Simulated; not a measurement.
# Te2Au: structure and electronic properties

Aim: for Te2Au, find the equilibrium cell, compute bands, density of states and charges and compare with the cell as listed.

Computed with an electronic-structure code (DFT r2SCAN, scalar-relativistic, plane waves, PAW, unless a step's input says otherwise).

## 1. The starting structure

Symmetry: C2/m, No. 12, monoclinic system. The conventional cell has a = 7.195 Å, b = 4.415 Å, c = 5.070 Å, α = 90.00°, β = 90.04°, γ = 90.00°. Around Te (site symmetry m) lie 3 Au at 2.67 to 2.98 Å. Au (site symmetry 2/m) has 6 Te at 2.67 to 2.98 Å in its first shell of neighbours.

Coordinates:

```cif
data_structure
_symmetry_space_group_name_H-M 'C2/m'
_symmetry_Int_Tables_number 12
_cell_length_a 7.1947
_cell_length_b 4.4146
_cell_length_c 5.0703
_cell_angle_alpha 90.000
_cell_angle_beta 90.038
_cell_angle_gamma 90.000
_cell_volume 161.04
loop_
_atom_site_label
_atom_site_type_symbol
_atom_site_symmetry_multiplicity
_atom_site_Wyckoff_symbol
_atom_site_fract_x
_atom_site_fract_y
_atom_site_fract_z
_atom_site_occupancy
Te1 Te 4 i 0.68935 0.00000 0.28833 1
Au1 Au 2 a 0.00000 0.00000 0.00000 1
```

The structure comes from the Crystallography Open Database.

## 2. A first look at the start

Contents of input.yaml:

```yaml
crystal:
  lattice:
    - [3.59735, -2.2073, 0.0]
    - [3.59735, 2.2073, 0.0]
    - [-0.0033627501, 0.0, 5.0702988849]
  atoms:
    - { symbol: Te, position: [0.68935, 0.68935, 0.28833] }
    - { symbol: Te, position: [0.31065, 0.31065, 0.71167] }
    - { symbol: Au, position: [0.0, 0.0, 0.0] }
basis:
  ecutwfc: 500
kpoints:
  mp_grid: { grid: [6, 6, 4] }
hamiltonian:
  xc: r2scan
scf:
  occupations: { method: gaussian, width: 0.1 }
output:
  forces: true
  stress: true
  eigenvalues: true
```

On the command line:

```
dft run input.yaml --threads 1 --pin off --max-ram 2560MiB --backend cpu --events-out ev --progress --plain --runs-dir out
```

Log, cut to the lines that bear on the results:

```text
Warning: RAYON_NUM_THREADS=1 ignored (pool sized by the plan → 1); use --threads N
[...]
Pseudopotentials: kind: paw
Pseudopotential: Te, paw, valence charge 16, recommended cutoff 500 eV (meta_gga), Te.paw
Pseudopotential: Au, paw, valence charge 19, recommended cutoff 500 eV (meta_gga), Au.paw
Functional definition: r2SCAN
[...]
Crystal: 3 atoms, lattice volume = 80.521 Å³
Basis set: ecut = 500 eV, 2011 PW (Γ), exchange–correlation on 128×128×160 points (64 copies of the dense FFT grid, shifted against one another)
Bands: 31, of which v1, the nominal top of the filled ones, is band 26 counted from 1 (25 counted from 0)
Symmetry: 4 space group operations
[...]
SCF iter   7: F=-27153.260378 eV  HF=-27153.260378 eV  |F-HF|=6.04e-9  |Δ(HF+E_count)|=   2.74e-7  Δρ=4.50e-6  dr2=1.73e-8  dr2_τ=4.92e-10  ethr=1.96e-10  ⟨swp⟩=9.5  Hψ=6665  notcnv=0
[...]
SCF converged after 7 iterations
Free energy (F): -27153.260378 eV
[...]
E sigma→0 (E₀):  -27153.254364 eV
Entropy (-TS):   -0.012027 eV (-4.009 meV/atom)
Fermi energy:    11.951645 eV
[...]
--- Forces (eV/Å), atoms counted from 1 ---
  atom   1  Te    -0.13607510    -0.00000000     0.15098038
  atom   2  Te     0.13607510     0.00000000    -0.15098038
  atom   3  Au     0.00000000     0.00000000     0.00000000
[...]
--- Stress (GPa, compression-positive) ---
        1.677774      -0.000000      -1.228249
       -0.000000      -1.616097      -0.000000
       -1.228249      -0.000000       0.453410
  P = ⅓ Tr σ = 0.1717 GPa (1.717 kbar)
--- Band table (eV; the first three rows and the last of 47) ---
[...]
```


Read-out: pressure 0.2 GPa, largest force 0.20 eV/Å, gap on this mesh none (metal). The gap decides the next run's mesh: 12×12×8 points.

[end of part 1 of 3]

Wall-clock times with 3 atoms in the input: r2SCAN single point (3 runs), 40 s to 8.5 min each; r2SCAN cell relaxation, 35 min. They ran on one thread of Intel Xeon at 2.5 GHz (Skylake/Cascade Lake). This isn't a like-for-like benchmark. The hosts were shared, so the times are rough. The program was a development build.
